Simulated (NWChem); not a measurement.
# RbNa (SMILES [Na][Rb]) at HF/def2-TZVP (core potential)

Aim: the vertical ionisation energy of RbNa at HF/def2-TZVP (core potential), from 2 runs. 

The results are computed with NWChem 7.3.0.

9 further runs of the same task are left out: 3 that didn't finish, 6 set aside as unsound or not needed. Runs told in other sessions of the task aren't counted.

**What is known from experiment.**

For ²³Na⁸⁷Rb in its X ¹Σ⁺ ground state, two-photon Raman (STIRAP) spectroscopy of ultracold molecules at 335.2 G gives binding energies of 149.20997 ± 0.00009 THz for v = 0, J = 0 and 146.03718 ± 0.00009 THz for v = 1, J = 0 [1]. Both are measured from separated Na and Rb atoms, each in F = 1, M_F = 1 at that field, and the wavelength meter sets the uncertainty [1]. Their difference puts the first vibrational interval at 3.17279 THz.

Microwave and Raman spectra of the same species give a v = 0 rotational constant of 2.0896628 ± 0.0000004 GHz [1]. The hyperfine fit yields nuclear quadrupole couplings (eqQ) of −3.048 ± 0.013 MHz for ⁸⁷Rb and −0.139 ± 0.040 MHz for ²³Na, and a scalar nuclear spin–spin coupling c₄ of 6.56 ± 0.23 kHz, with the very small constants c_Na, c_Rb and c₃ held at literature values [1]. A static calculation at the potential minimum should give a well depth larger than the v = 0 binding energy by the zero-point energy, roughly 1.6 THz, and a rotational constant slightly above the v = 0 value.

Sources

[1] "High-resolution Internal State Control of Ultracold $^{23}$Na$^{87}$Rb Molecules" (2018, arXiv:1801.00108)

This is context; the session makes no direct comparison.

## Step 1: The structure to begin with

The species is RbNa (2 atoms), meant as a singlet with charge 0. SMILES: `[Na][Rb]`. The shape is that of a PBE0-D4/def2-TZVP optimisation.

Bond lengths: Na1–Rb2 3.700 Å.

## Step 2: Energy and forces at HF/def2-TZVP (core potential)

narb.nw reads:

```
start narb
memory total 2200 mb
geometry units angstrom noautosym nocenter noautoz
  Na       0.000000       0.000000      -0.211020
  Rb       0.000000       0.000000       3.489100
end
basis "ao basis" spherical bse
  * library def2-TZVP
end
ecp bse
  Rb library def2-TZVP
end
scf
  thresh 1e-08
  maxiter 80
  print medium
end
task scf gradient
```

Command:

```sh
$ nwchem narb.nw > narb.out
```

Output:

```text
[...]
  functions       =    65
[...]
  wavefunction    = RHF
[...]
         Total SCF energy =   -185.651022586415
      One-electron energy =   -295.949222036477
      Two-electron energy =     96.139591715456
 Nuclear repulsion energy =     14.158607734606
        Time for solution =      1.8s
[...]
                         RHF ENERGY GRADIENTS
    atom               coordinates                        gradient
                 x          y          z           x          y          z
   1 Na      0.000000   0.000000  -0.398770    0.000000   0.000000   0.002447
   2 Rb      0.000000   0.000000   6.593443   -0.000000  -0.000000  -0.002447
[...]
```

Wall time 3.3 s (1 thread of Intel Xeon 6975P-C (Granite Rapids), shared host); peak memory 0.1 GiB.

## Step 3: The doublet cation: the energy at UHF/def2-TZVP (core potential)

sp.xyz reads:

```xyz
2
NaRb
Na     0.000000     0.000000    -0.211020
Rb     0.000000     0.000000     3.489100
```

sp.nw reads:

```
start sp
title "NaRb"
memory 2200 mb
charge 1
geometry units angstroms noautosym nocenter noautoz
 load format xyz sp.xyz
end
basis spherical bse
 * library def2-TZVP
end
ecp bse
 Rb library def2-TZVP
end
scf
 doublet
 uhf
 thresh 1e-08
 maxiter 80
end
task scf
```

Command:

```sh
$ nwchem sp.nw > sp.out
```

Output:

```text
[...]
  functions       =    65
[...]
  wavefunction    = UHF
[...]
         Total SCF energy =   -185.523769599728
      One electron energy =   -292.601002067453
      Two electron energy =     92.918624733119
 Nuclear repulsion energy =     14.158607734606
                       Sz =      0.5000
                 Sz(Sz+1) =      0.7500
                      S^2 =      0.7501
[...]
```

Wall time 2.9 s (1 thread of Intel Xeon 6975P-C (Granite Rapids), shared host); peak memory 0.1 GiB.

## Step 4: Results

Level: HF/def2-TZVP (core potential).

```
                                          quantity          value
                        singlet RbNa: total energy  -185.65102 Eh
                       singlet RbNa: dipole moment         4.42 D
                         singlet RbNa: HOMO energy       -3.87 eV
                         singlet RbNa: LUMO energy       -0.02 eV
                       singlet RbNa: HOMO–LUMO gap        3.85 eV
            singlet RbNa: largest force on an atom     0.126 eV/Å
                      doublet cation: total energy  -185.52377 Eh
doublet cation: HOMO energy (highest over α and β)       -9.12 eV
 doublet cation: LUMO energy (lowest over α and β)       -3.33 eV
                              doublet cation: ⟨S²⟩          0.750
vertical ionisation energy (to the doublet cation)       3.463 eV
```

In words: Removing an electron at fixed nuclei costs 3.46 eV (80 kcal/mol). −ε(HOMO) before ionisation, 3.87 eV, is 0.41 eV above this ionisation energy.
